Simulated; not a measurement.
Program: an electronic-structure code.

Input:

```yaml
accuracy: low
crystal:
  lattice:
    - [7.195302, 0.0, 0.0]
    - [0.0, 6.64447, 0.0]
    - [0.0, 0.0, 16.154209]
  atoms:
    - { symbol: Li, position: [0.6666667, 0.6214786, 0.0619034] }
    - { symbol: Li, position: [0.3333333, 0.3785214, 0.0619034] }
    - { symbol: Ce, position: [0.0, 0.0, 0.0619034] }
    - { symbol: P, position: [0.6666667, 0.2311545, 0.0619034] }
    - { symbol: P, position: [0.3333333, 0.7688455, 0.0619034] }
    - { symbol: Li, position: [0.17121703, 0.62595528, 0.18692374] }
    - { symbol: Li, position: [0.84325711, 0.39382658, 0.18471765] }
    - { symbol: Ce, position: [0.5049438, 0.00090193, 0.17857267] }
    - { symbol: P, position: [0.14267639, 0.24506276, 0.16838348] }
    - { symbol: P, position: [0.84196983, 0.73854774, 0.18291893] }
    - { symbol: Li, position: [0.67312928, 0.5943927, 0.2996326] }
    - { symbol: Li, position: [0.33762516, 0.40260615, 0.282327] }
    - { symbol: Ce, position: [-0.00457543, 0.00297942, 0.3030631] }
    - { symbol: P, position: [0.67547808, 0.23279195, 0.30903556] }
    - { symbol: P, position: [0.32428417, 0.74715444, 0.30074803] }
    - { symbol: Br, position: [0.21250631, 0.80731755, 0.43585984] }
basis:
  ecutwfc: 420.0
kpoints:
  mp_grid: { grid: [2, 2, 1] }
hamiltonian:
  xc: pbe
  dispersion: d3bj
scf:
  occupations: { method: fermi_dirac, width: 0.15 }
  lower_state_search: "off"
  max_iter: 88
md:
  timestep: 1
  n_steps: 25
  ensemble: nvt_langevin
  temperature: 1400.0
  initial_velocities: zero
  seed: 605359
  constraints: [{ sites: [0, 1, 2, 3, 4] }]
  temperature_schedule: [{ n_steps: 500, end_temperature: 100.0 }]
```

Launched with:

```bash
$ dft run input.yaml --threads 1 --pin off --max-ram 3072MiB --backend cpu --events-out ev --progress --plain --runs-dir out
```

Task: What happens when this is run?

Result: The input was rejected before any iteration.

```
Error: invalid value for `md.temperature_schedule`: takes 500 steps (the sum of its n_steps), more than the run's md.n_steps: 25 — raise that, or shorten the schedule
```

The PBE-D3(BJ) dynamics run behind this (16 atoms in its input) lasted 0.15 s of wall time on one thread of Intel Xeon Platinum 8375C (Ice Lake). The host was shared, so the time is rough. The program was a development build.
